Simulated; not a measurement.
# HfB2W3: one candidate of a structure search, part 2 of 2

Where does this trial cell of HfB2W3 go when cell and atoms are let free?

DFT PBE, scalar-relativistic, plane waves, PAW.

### Step 3. Relaxation on the finer mesh

input.yaml

```yaml
crystal:
  lattice:
    - [5.49146319, 0.0, 0.0]
    - [-2.7457316, 4.75574663, 0.0]
    - [0.0, 0.0, 3.22303836]
  atoms:
    - { symbol: Hf, position: [0.0, 0.0, 0.5] }
    - { symbol: B, position: [0.66666667, 0.33333333, 0.5] }
    - { symbol: B, position: [0.33333333, 0.66666667, 0.5] }
    - { symbol: W, position: [0.0, 0.5, 0.0] }
    - { symbol: W, position: [0.5, 0.5, 0.0] }
    - { symbol: W, position: [0.5, 0.0, 0.0] }
basis:
  ecutwfc: 420
kpoints:
  mp_grid: { grid: [12, 12, 12] }
hamiltonian:
  xc: pbe
scf:
  occupations: { method: gaussian, width: 0.1 }
output:
  forces: true
  stress: true
  eigenvalues: true
relax:
  adjacent_minimum: "off"
  f_tol: 0.01
  max_steps: 80
  cell: { stress_tol: 0.05 }
```

Command:

```bash
> dft run input.yaml --threads 1 --pin off --max-ram 2560MiB --backend cpu --events-out ev --progress --plain --runs-dir out
```

Standard output:

```text
Warning: RAYON_NUM_THREADS=1 ignored (pool sized by the plan → 1); use --threads N
Engine: dft, x86_64-unknown-linux-gnu
Pseudopotentials: kind: paw
Pseudopotential: Hf, paw, valence charge 26, recommended cutoff 420 eV (normal), Hf.paw
Pseudopotential: B, paw, valence charge 3, recommended cutoff 420 eV (normal), B.paw
Pseudopotential: W, paw, valence charge 14, recommended cutoff 420 eV (normal), W.paw
Functional definition: PBE
  parameter kappa = 0.804
  parameter beta = 0.06672455060314922
  exchange = pbe_x(kappa = kappa, mu = beta*pi^2/3)
  correlation = pbe_c(beta = beta)
Crystal: 6 atoms, lattice volume = 84.173 Å³
Basis set: ecut = 420 eV, 1661 PW (Γ), exchange–correlation on 80×80×48 points (8 copies of the dense FFT grid, shifted against one another)
Bands: 45, of which v1, the nominal top of the filled ones, is band 37 counted from 1 (36 counted from 0)
Symmetry: 24 space group operations
Space group: P6/mmm (ITA 191), of the structure as read, at distance tolerance 4.4e-5 Å
k-points: 133 of 1728
Non-local potential: Hf, projectors of the file, l = 0: 3, l = 1: 2, l = 2: 2, l = 3: 3
Non-local potential: B, projectors of the file, l = 0: 2, l = 1: 2, l = 2: 1
Non-local potential: W, projectors of the file, l = 0: 3, l = 1: 2, l = 2: 2, l = 3: 1
PAW form: soft (Blöchl's): semilocal exchange-correlation on the pseudo side does not see the compensation charge
PAW one-centre angular grid: Hf, 590 points (default); XC on 64 Gauss nodes
PAW one-centre angular grid: B, 110 points (default); XC on 64 Gauss nodes
PAW one-centre angular grid: W, 590 points (default); XC on 64 Gauss nodes
Initial density: superposition of atomic densities (neutral atoms: chi_scale 0, normalization atom), corrected by the library's trained network
Initial wavefunctions: pseudopotential atomic-orbital guess
Functional: x = pbe(κ = 0.804, μ = 0.2195149727645171), c = pbe(β = 0.06672455060314922)
SCF iter   1: F=—  HF=-47187.961630 eV  |F-HF|=—  |Δ(HF+E_count)|=         —  Δρ=6.05e-3  dr2=4.28e-2  ethr=1.77e-3  ⟨swp⟩=4.9  Hψ=22948  notcnv=0  defer=1
preconditioner: auto → Kerker (q_TF=auto, 2.670 Å⁻¹)  [metal: Δε(μ)=0.007 eV  Ē_g=8.707 eV  σ=0.100 eV  W_gap=0.04  n_scr=32 (ndim 8)  ℏωp=26.2 eV  f_vac=0.000  D(μ)=4.78/eV (n_scr^D=44)]
SCF iter   2: F=—  HF=-47187.955488 eV  |F-HF|=—  |Δ(HF+E_count)|=   6.14e-3  Δρ=3.66e-3  dr2=1.65e-2  ethr=5.78e-5  ⟨swp⟩=1.0  Hψ=7049  notcnv=0  defer=1
SCF iter   3: F=—  HF=-47187.951727 eV  |F-HF|=—  |Δ(HF+E_count)|=   3.76e-3  Δρ=5.79e-4  dr2=4.18e-4  ethr=2.23e-5  ⟨swp⟩=2.0  Hψ=7507  notcnv=0  defer=1
SCF iter   4: F=—  HF=-47187.951623 eV  |F-HF|=—  |Δ(HF+E_count)|=   1.04e-4  Δρ=1.18e-4  dr2=9.59e-6  ethr=5.65e-7  ⟨swp⟩=2.0  Hψ=7040  notcnv=0  defer=1
SCF iter   5: F=—  HF=-47187.951632 eV  |F-HF|=—  |Δ(HF+E_count)|=   8.97e-6  Δρ=3.97e-5  dr2=1.19e-6  ethr=1.30e-8  ⟨swp⟩=2.0  Hψ=10169  notcnv=0  defer=1
SCF iter   6: F=—  HF=-47187.951630 eV  |F-HF|=—  |Δ(HF+E_count)|=   2.08e-6  Δρ=2.04e-5  dr2=3.15e-7  ethr=1.61e-9  ⟨swp⟩=3.0  Hψ=11027  notcnv=0  defer=1
SCF iter   7: F=-47187.951630 eV  HF=-47187.951630 eV  |F-HF|=2.76e-8  |Δ(HF+E_count)|=   1.20e-7  Δρ=4.93e-6  dr2=2.32e-8  ethr=1.35e-10  ⟨swp⟩=9.2  Hψ=23353  notcnv=0
SCF 1 converged in 7 iterations: F = -47187.951630 eV  dr2 = 2.32e-8
relax step   1: F+E_penalty+E_count = -47187.95162956 eV  Δ(F+E_penalty+E_count) = +0.000e0 eV  max|allowed force component| = 2.776e-17 eV/Å  Δτ_max = 0.0000 Å  P = +2.699 GPa  Ω = 84.173 Å³  (7 SCF iters, dr2 threshold 1.00e-7 eV, accepted)
Crystal: 6 atoms, lattice volume = 84.957 Å³
Basis set: ecut = 420 eV, 1673 PW (Γ), exchange–correlation on 80×80×48 points (8 copies of the dense FFT grid, shifted against one another)
Initial density: handed on by an earlier stage of this run
Initial wavefunctions: those handed on with the density
iter 1 solved again at ethr=6.13e-5 eV; its pass at ethr=3.10e-3 eV (dr2=4.53e-2 eV) is discarded
SCF iter   1: F=—  HF=-47188.065641 eV  |F-HF|=—  |Δ(HF+E_count)|=         —  Δρ=6.92e-3  dr2=4.67e-2  ethr=6.13e-5  ⟨swp⟩=1.4  Hψ=32843  notcnv=0
preconditioner: auto → Kerker (q_TF=auto, 2.666 Å⁻¹)  [metal: Δε(μ)=0.002 eV  Ē_g=8.695 eV  σ=0.100 eV  W_gap=0.01  n_scr=26 (ndim 8)  ℏωp=26.1 eV  f_vac=0.000  D(μ)=2.74/eV (n_scr^D=26)]
SCF iter   2: F=—  HF=-47188.057539 eV  |F-HF|=—  |Δ(HF+E_count)|=   8.10e-3  Δρ=3.94e-3  dr2=1.43e-2  ethr=6.13e-5  ⟨swp⟩=1.3  Hψ=6066  notcnv=0
SCF iter   3: F=—  HF=-47188.054124 eV  |F-HF|=—  |Δ(HF+E_count)|=   3.42e-3  Δρ=5.68e-4  dr2=2.86e-4  ethr=1.94e-5  ⟨swp⟩=2.0  Hψ=8481  notcnv=0
SCF iter   4: F=—  HF=-47188.053984 eV  |F-HF|=—  |Δ(HF+E_count)|=   1.40e-4  Δρ=3.34e-4  dr2=7.00e-5  ethr=3.87e-7  ⟨swp⟩=2.1  Hψ=10492  notcnv=0
SCF iter   5: F=—  HF=-47188.053951 eV  |F-HF|=—  |Δ(HF+E_count)|=   3.32e-5  Δρ=1.17e-4  dr2=9.64e-6  ethr=9.46e-8  ⟨swp⟩=2.0  Hψ=7200  notcnv=0
SCF iter   6: F=-47188.053948 eV  HF=-47188.053949 eV  |F-HF|=2.50e-7  |Δ(HF+E_count)|=   2.30e-6  Δρ=1.97e-5  dr2=4.32e-7  ethr=8.11e-10  ⟨swp⟩=5.3  Hψ=30361  notcnv=0
SCF 2 converged in 6 iterations: F = -47188.053948 eV  dr2 = 4.32e-7
relax step   2: F+E_penalty+E_count = -47188.05394826 eV  Δ(F+E_penalty+E_count) = -1.023e-1 eV  max|allowed force component| = 3.701e-17 eV/Å  Δτ_max = 0.0000 Å  P = +0.273 GPa  Ω = 84.957 Å³  energy of the carried Pulay correction = -5.906e-4 eV  (6 SCF iters, dr2 threshold 6.00e-7 eV, accepted)
Crystal: 6 atoms, lattice volume = 84.753 Å³
Basis set: ecut = 420 eV, 1685 PW (Γ), exchange–correlation on 80×80×48 points (8 copies of the dense FFT grid, shifted against one another)
iter 1 solved again at ethr=2.63e-6 eV; its pass at ethr=3.10e-3 eV (dr2=1.95e-3 eV) is discarded
SCF iter   1: F=—  HF=-47188.055612 eV  |F-HF|=—  |Δ(HF+E_count)|=         —  Δρ=1.70e-3  dr2=2.02e-3  ethr=2.63e-6  ⟨swp⟩=2.0  Hψ=33071  notcnv=0
preconditioner: auto → Kerker (q_TF=auto, 2.667 Å⁻¹)  [metal: Δε(μ)=0.029 eV  Ē_g=8.735 eV  σ=0.100 eV  W_gap=0.16  n_scr=26 (ndim 8)  ℏωp=26.1 eV  f_vac=0.000  D(μ)=2.48/eV (n_scr^D=20)]
SCF iter   2: F=—  HF=-47188.055260 eV  |F-HF|=—  |Δ(HF+E_count)|=   3.52e-4  Δρ=1.00e-3  dr2=7.18e-4  ethr=2.63e-6  ⟨swp⟩=1.2  Hψ=6013  notcnv=0
SCF iter   3: F=—  HF=-47188.055078 eV  |F-HF|=—  |Δ(HF+E_count)|=   1.82e-4  Δρ=1.17e-4  dr2=1.30e-5  ethr=9.71e-7  ⟨swp⟩=2.0  Hψ=7771  notcnv=0
SCF iter   4: F=—  HF=-47188.055082 eV  |F-HF|=—  |Δ(HF+E_count)|=   3.94e-6  Δρ=6.89e-5  dr2=4.61e-6  ethr=1.76e-8  ⟨swp⟩=2.4  Hψ=10841  notcnv=0
iter 5 did not close the SCF: its close was put off for the readings that it lacked (scf_convergence_deferred on its scf_iter line)
SCF iter   5: F=-47188.055075 eV  HF=-47188.055075 eV  |F-HF|=1.81e-7  |Δ(HF+E_count)|=   6.37e-6  Δρ=1.52e-5  dr2=3.26e-7  ethr=6.23e-9  ⟨swp⟩=2.0  Hψ=10552  notcnv=0
SCF iter   6: F=-47188.055075 eV  HF=-47188.055075 eV  |F-HF|=1.49e-8  |Δ(HF+E_count)|=   8.22e-8  Δρ=4.30e-6  dr2=2.43e-8  ethr=4.41e-10  ⟨swp⟩=3.3  Hψ=26711  notcnv=0
SCF 3 converged in 6 iterations: F = -47188.055075 eV  dr2 = 2.43e-8
relax step   3: F+E_penalty+E_count = -47188.05507515 eV  Δ(F+E_penalty+E_count) = -1.127e-3 eV  max|allowed force component| = 4.472e-17 eV/Å  Δτ_max = 0.0000 Å  P = +0.987 GPa  Ω = 84.753 Å³  energy of the carried Pulay correction = -4.863e-4 eV  (6 SCF iters, dr2 threshold 6.00e-7 eV, accepted)
Crystal: 6 atoms, lattice volume = 85.198 Å³
iter 1 solved again at ethr=4.89e-7 eV; its pass at ethr=3.10e-3 eV (dr2=3.62e-4 eV) is discarded
SCF iter   1: F=—  HF=-47188.056896 eV  |F-HF|=—  |Δ(HF+E_count)|=         —  Δρ=7.24e-4  dr2=4.49e-4  ethr=4.89e-7  ⟨swp⟩=3.0  Hψ=29214  notcnv=0
preconditioner: auto → Kerker (q_TF=auto, 2.665 Å⁻¹)  [metal: Δε(μ)=0.027 eV  Ē_g=8.710 eV  σ=0.100 eV  W_gap=0.15  n_scr=26 (ndim 8)  ℏωp=26.1 eV  f_vac=0.000  D(μ)=2.55/eV (n_scr^D=26)]
SCF iter   2: F=—  HF=-47188.056826 eV  |F-HF|=—  |Δ(HF+E_count)|=   7.04e-5  Δρ=4.24e-4  dr2=1.54e-4  ethr=4.89e-7  ⟨swp⟩=1.7  Hψ=6142  notcnv=0
SCF iter   3: F=—  HF=-47188.056791 eV  |F-HF|=—  |Δ(HF+E_count)|=   3.51e-5  Δρ=6.90e-5  dr2=4.18e-6  ethr=2.08e-7  ⟨swp⟩=2.0  Hψ=8763  notcnv=0
SCF iter   4: F=—  HF=-47188.056785 eV  |F-HF|=—  |Δ(HF+E_count)|=   6.12e-6  Δρ=4.27e-5  dr2=1.60e-6  ethr=5.65e-9  ⟨swp⟩=2.1  Hψ=10672  notcnv=0
iter 5 did not close the SCF: its close was put off for the readings that it lacked (scf_convergence_deferred on its scf_iter line)
SCF iter   5: F=-47188.056784 eV  HF=-47188.056785 eV  |F-HF|=9.34e-8  |Δ(HF+E_count)|=   5.78e-8  Δρ=1.17e-5  dr2=1.04e-7  ethr=2.16e-9  ⟨swp⟩=2.0  Hψ=10614  notcnv=0
SCF iter   6: F=-47188.056785 eV  HF=-47188.056785 eV  |F-HF|=1.46e-9  |Δ(HF+E_count)|=   3.74e-8  Δρ=2.11e-6  dr2=5.13e-9  ethr=1.41e-10  ⟨swp⟩=2.6  Hψ=22126  notcnv=0
SCF 4 converged in 6 iterations: F = -47188.056785 eV  dr2 = 5.13e-9
relax step   4: F+E_penalty+E_count = -47188.05678451 eV  Δ(F+E_penalty+E_count) = -1.709e-3 eV  max|allowed force component| = 5.551e-17 eV/Å  Δτ_max = 0.0000 Å  P = -0.384 GPa  Ω = 85.198 Å³  energy of the carried Pulay correction = -7.638e-4 eV  (6 SCF iters, dr2 threshold 6.00e-7 eV, accepted)
Crystal: 6 atoms, lattice volume = 85.066 Å³
iter 1 solved again at ethr=9.28e-8 eV; its pass at ethr=3.10e-3 eV (dr2=6.87e-5 eV) is discarded
SCF iter   1: F=—  HF=-47188.057049 eV  |F-HF|=—  |Δ(HF+E_count)|=         —  Δρ=2.22e-4  dr2=7.11e-5  ethr=9.28e-8  ⟨swp⟩=2.2  Hψ=26754  notcnv=0
preconditioner: auto → Kerker (q_TF=auto, 2.666 Å⁻¹)  [metal: Δε(μ)=0.023 eV  Ē_g=8.720 eV  σ=0.100 eV  W_gap=0.13  n_scr=26 (ndim 8)  ℏωp=26.1 eV  f_vac=0.000  D(μ)=2.55/eV (n_scr^D=26)]
SCF iter   2: F=—  HF=-47188.057040 eV  |F-HF|=—  |Δ(HF+E_count)|=   8.92e-6  Δρ=1.17e-4  dr2=1.90e-5  ethr=9.28e-8  ⟨swp⟩=2.0  Hψ=7192  notcnv=0
SCF iter   3: F=—  HF=-47188.057036 eV  |F-HF|=—  |Δ(HF+E_count)|=   4.64e-6  Δρ=2.37e-5  dr2=7.26e-7  ethr=2.57e-8  ⟨swp⟩=2.0  Hψ=8781  notcnv=0
iter 4 did not close the SCF: its close was put off for the readings that it lacked (scf_convergence_deferred on its scf_iter line)
SCF iter   4: F=-47188.057035 eV  HF=-47188.057035 eV  |F-HF|=6.40e-8  |Δ(HF+E_count)|=   5.39e-7  Δρ=1.24e-5  dr2=1.50e-7  ethr=9.82e-10  ⟨swp⟩=2.0  Hψ=10563  notcnv=0
iter 5 did not close the SCF: its close was put off for the readings that it lacked (scf_convergence_deferred on its scf_iter line)
SCF iter   5: F=-47188.057035 eV  HF=-47188.057035 eV  |F-HF|=8.03e-9  |Δ(HF+E_count)|=   1.35e-8  Δρ=3.81e-6  dr2=1.41e-8  ethr=2.02e-10  ⟨swp⟩=2.0  Hψ=10618  notcnv=0
SCF iter   6: F=-47188.057035 eV  HF=-47188.057035 eV  |F-HF|=2.98e-10  |Δ(HF+E_count)|=   2.95e-9  Δρ=7.65e-7  dr2=7.77e-10  ethr=1.91e-11  ⟨swp⟩=2.2  Hψ=18484  notcnv=0
SCF 5 converged in 6 iterations: F = -47188.057035 eV  dr2 = 7.77e-10
relax step   5: F+E_penalty+E_count = -47188.05703525 eV  Δ(F+E_penalty+E_count) = -2.507e-4 eV  max|allowed force component| = 5.551e-17 eV/Å  Δτ_max = 0.0000 Å  P = +0.003 GPa  Ω = 85.066 Å³  energy of the carried Pulay correction = -6.779e-4 eV  (6 SCF iters, dr2 threshold 4.79e-7 eV, accepted)
Initial wavefunctions: pseudopotential atomic-orbital guess (no wavefunctions were taken with the density)
iter 1 solved again at ethr=7.11e-9 eV; its pass at ethr=3.10e-3 eV (dr2=5.26e-6 eV) is discarded
SCF iter   1: F=—  HF=-47188.058156 eV  |F-HF|=—  |Δ(HF+E_count)|=         —  Δρ=1.70e-4  dr2=1.71e-6  ethr=7.11e-9  ⟨swp⟩=3.8  Hψ=40752  notcnv=0
preconditioner: auto → Kerker (q_TF=auto, 2.666 Å⁻¹)  [metal: Δε(μ)=0.024 eV  Ē_g=8.719 eV  σ=0.100 eV  W_gap=0.13  n_scr=26 (ndim 8)  ℏωp=26.1 eV  f_vac=0.000  D(μ)=2.55/eV (n_scr^D=26)]
SCF iter   2: F=—  HF=-47188.058181 eV  |F-HF|=—  |Δ(HF+E_count)|=   2.56e-5  Δρ=8.88e-5  dr2=4.72e-7  ethr=2.31e-9  ⟨swp⟩=1.0  Hψ=5985  notcnv=0
SCF iter   3: F=—  HF=-47188.058189 eV  |F-HF|=—  |Δ(HF+E_count)|=   7.27e-6  Δρ=4.32e-6  dr2=8.15e-9  ethr=6.38e-10  ⟨swp⟩=2.1  Hψ=9083  notcnv=0
SCF iter   4: F=—  HF=-47188.058188 eV  |F-HF|=—  |Δ(HF+E_count)|=   1.39e-8  Δρ=2.60e-6  dr2=1.84e-9  ethr=1.10e-11  ⟨swp⟩=2.8  Hψ=11045  notcnv=0
SCF iter   5: F=—  HF=-47188.058188 eV  |F-HF|=—  |Δ(HF+E_count)|=   1.43e-9  Δρ=3.90e-7  dr2=1.04e-10  ethr=2.49e-12  ⟨swp⟩=2.0  Hψ=10363  notcnv=0
SCF iter   6: F=-47188.058188 eV  HF=-47188.058188 eV  |F-HF|=7.28e-12  |Δ(HF+E_count)|=  7.28e-12  Δρ=8.43e-8  dr2=1.09e-11  ethr=1.00e-12  ⟨swp⟩=4.5  Hψ=19780  notcnv=0
SCF 6 converged in 6 iterations: F = -47188.058188 eV  dr2 = 1.09e-11
relax step   6: F+E_penalty+E_count = -47188.05818849 eV  Δ(F+E_penalty+E_count) = -1.153e-3 eV  max|allowed force component| = 5.551e-17 eV/Å  Δτ_max = 0.0000 Å  P = +0.007 GPa  Ω = 85.066 Å³  stress off target by 4.15e-2 GPa  SCF on the basis re-selected at this cell (its energy is not comparable with the rows above)  (6 SCF iters)
basis re-selected at this cell: Δ(F+E_penalty+E_count) = -1.153e-3 eV, ΔP = +0.004 GPa vs the last step (what re-selecting the basis moved, of the pressure what is left beyond the Pulay correction that the steps carried, after the strain that the cell walked since its last selection, with what the two solves' SCF thresholds leave and, on support functions, any second-order correction that the steps lacked; it is no measure of the basis error at this ecutwfc). This SCF's stress stands 4.15e-2 GPa from its target on what of the cell is left free (relax.cell.stress_tol is 5.00e-2 GPa) and its largest allowed force component is 5.55e-17 eV/Å (relax.f_tol is 1.00e-2 eV/Å): within both
SCF converged after 6 iterations
Free energy (F): -47188.058188 eV
Harris-Foulkes:  -47188.058188 eV  (|F-HF|=7.28e-12)
Internal energy: -47188.045454 eV  (E = F + TS)
E sigma→0 (E₀):  -47188.051821 eV
Entropy (-TS):   -0.012735 eV (-2.122 meV/atom)
Fermi energy:    19.307609 eV
--- Per-component energies (eV) ---
  E_band       = -280.149545
  E_kinetic    = 1866.255849
  E_local      = -7685.457826  (includes V_loc(G=0)·N_el)
  E_nonlocal   = -1220.337165
  E_hartree    = 3385.237563
  E_xc         = -1164.033770
  E_vxc        = -1057.441580  (∫ρ·V_xc dr)
  E_paw        = -32770.646789  (= ΣΔE_a)
  E_vpaw       = 1046.356283  (= ΣTr[D̂ρ^β])
  E_aug_tail   = -0.000198  (compensation charges beyond the density's cutoff)
  E_ewald      = -9599.063119
  E_smearing   = -0.012735  (= −TS)
  E_closure    = 0.000000  (closes the sum)
  Σ components = -47188.058188   (vs F -47188.058188, Δ=0.00e0)
--- Forces (eV/Å), atoms counted from 1 ---
  atom   1  Hf     0.00000000     0.00000000     0.00000000
  atom   2  B     -0.00000000     0.00000000     0.00000000
  atom   3  B      0.00000000     0.00000000    -0.00000000
  atom   4  W      0.00000000     0.00000000     0.00000000
  atom   5  W     -0.00000000     0.00000000     0.00000000
  atom   6  W     -0.00000000    -0.00000000     0.00000000
  max |Σ_I F_I| component: 2.31e-17 eV/Å
--- Stress (GPa, compression-positive) ---
       -0.009738       0.000000       0.000000
        0.000000      -0.009738       0.000000
        0.000000       0.000000       0.041528
  P = ⅓ Tr σ = 0.0074 GPa (0.074 kbar)
--- Band table (eV; the first three rows and the last of 133) ---
  k-point 0: bands = ["-54.4908", "-54.3828", "-54.3828", "-42.7983", "-19.5773", "-18.9664", "-18.9664", "-18.8633", "-18.6774", "-18.6774", "-18.2731", "-18.1732", "-18.1732", "-11.4626", "-11.4626", "-11.1888", "7.1808", "7.1820", "7.2429", "7.2429", "7.2501", "7.2501", "7.2568", "8.2283", "13.1552", "13.1552", "13.7128", "13.8303", "13.9478", "14.7814", "16.6057", "16.6057", "17.7828", "17.7828", "18.3247", "18.3247", "19.7898", "20.3054", "20.3054", "20.9421", "21.7834", "21.7834", "21.9332", "24.3993", "24.3993"]
  k-point 1: bands = ["-54.4905", "-54.3825", "-54.3825", "-42.7977", "-19.5761", "-18.9651", "-18.9651", "-18.8729", "-18.6858", "-18.6858", "-18.2725", "-18.1725", "-18.1725", "-11.4620", "-11.4620", "-11.2047", "7.1807", "7.1819", "7.2440", "7.2440", "7.2495", "7.2495", "7.2549", "8.3479", "12.9680", "13.2913", "13.2913", "13.7778", "14.7455", "14.8814", "16.6538", "16.6538", "17.1942", "17.1942", "18.7618", "18.7618", "19.7661", "20.3503", "20.3503", "21.0659", "21.7207", "21.7207", "21.8366", "23.8823", "23.8823"]
  k-point 2: bands = ["-54.4898", "-54.3818", "-54.3818", "-42.7962", "-19.5729", "-18.9615", "-18.9615", "-18.8991", "-18.7088", "-18.7088", "-18.2710", "-18.1706", "-18.1706", "-11.4602", "-11.4602", "-11.2477", "7.1803", "7.1817", "7.2472", "7.2472", "7.2479", "7.2479", "7.2499", "8.6969", "12.1651", "13.6845", "13.6845", "13.8836", "14.6923", "15.8840", "16.4239", "16.4239", "16.7864", "16.7864", "19.0695", "19.0695", "19.7308", "20.4828", "20.4828", "21.4000", "21.4000", "21.4205", "21.5885", "23.9048", "23.9048"]
  k-point 132: bands = ["-54.4331", "-54.4331", "-54.3790", "-42.7898", "-19.0313", "-19.0313", "-18.9063", "-18.9063", "-18.8019", "-18.7695", "-18.4649", "-18.4649", "-18.3601", "-11.4470", "-11.4470", "-11.4093", "7.1814", "7.1824", "7.2326", "7.2443", "7.2443", "7.2600", "7.2600", "11.4387", "11.4387", "13.9095", "13.9095", "13.9939", "15.8521", "15.8521", "16.2831", "16.2831", "17.1620", "17.3408", "18.1470", "19.5041", "19.5041", "20.0690", "20.0690", "20.7433", "21.0935", "21.0935", "22.2043", "23.0000", "23.6712"]
--- Relaxed structure (5 steps of the walk, 5 accepted, 1 SCFs on fresh bases) ---
  F+E_penalty+E_count = -47188.05818849 eV   max|allowed force component| = 5.551e-17 eV/Å   (the final SCF, on the basis selected at the relaxed cell)
  cell:  # Å, volume = 85.0661 Å³
    - [5.402216544155367, 2.8398360549834435e-9, 2.5540356261943497e-33]
    - [-2.701108274537054, 4.678456762563208, -1.9721227488191594e-34]
    - [1.4990093725600045e-33, 7.317998511710258e-34, 3.365749212053102]
  atoms:
    - { symbol: Hf, position: [4.94060748601241e-35, 1.0855418960966186e-34, 0.49999999999999994] }
    - { symbol: B, position: [0.6666666666666666, 0.33333333333333326, 0.49999999999999994] }
    - { symbol: B, position: [0.33333333333333337, 0.6666666666666666, 0.49999999999999994] }
    - { symbol: W, position: [5.551115123125783e-17, 0.49999999999999994, -2.6727647100921956e-50] }
    - { symbol: W, position: [0.5, 0.49999999999999994, -8.552847072295026e-50] }
    - { symbol: W, position: [0.5, -5.934783745440525e-68, -4.276423536147513e-50] }
```

It took 2.9 min on 1 thread of Intel Xeon at 2.70GHz, shared host; peak memory 0.68 GiB.

The steps of the relaxation:

```csv
step,energy from step 1 (eV/cell),largest force component (eV/Å),pressure (GPa),volume (Å³)
1,0.0000,0.0000,2.70,84.17
2,-0.1023,0.0000,0.27,84.96
3,-0.1034,0.0000,0.99,84.75
4,-0.1052,0.0000,-0.38,85.20
5,-0.1054,0.0000,0.00,85.07
6,-0.1066,0.0000,0.01,85.07
```

Step 1 is the start. Step 6 repeats the geometry before it on a plane-wave basis chosen anew for that cell, so its energy need not be comparable with the rows above.

|  | before | after | change |
| --- | --- | --- | --- |
| a (Å) | 5.491 | 5.402 | -1.6 % |
| b (Å) | 5.491 | 5.402 | -1.6 % |
| c (Å) | 3.223 | 3.366 | +4.4 % |
| volume (Å³/atom) | 14.03 | 14.18 | +1.1 % |
| shortest distance (Å) | 2.261 | 2.294 | +1.5 % |
| space group (0.01 Å) | P6/mmm | P6/mmm | same |

The run keeps the 24 symmetry operations of the start, so it could not have lowered the symmetry.

### Step 4. Outcome

This closing draws on all 2 parts. Changes of volume or cell count from the first structure of part 1.

| quantity | value |
| --- | --- |
| symmetry at the end (tolerance 0.05 Å) | space group P6/mmm (No. 191) |
| conventional cell | a = 5.402 Å, b = 5.402 Å, c = 3.366 Å, α = 90.00°, β = 90.00°, γ = 120.00° |
| volume | 14.18 Å³/atom |
| energy over the elements | -0.06 eV/atom |
| gap on the mesh | none (metal) |

What this shows: The space group P6/mmm (No. 191) is kept, and the volume per atom grows by 1.1 % from the first guess. It lies below the elements, which doesn't yet make it stable: competing phases were not computed in this session. No finished test with a distortion of lower symmetry is shown, so the end may be a saddle point. Spin-orbit coupling is left out for Hf, W.
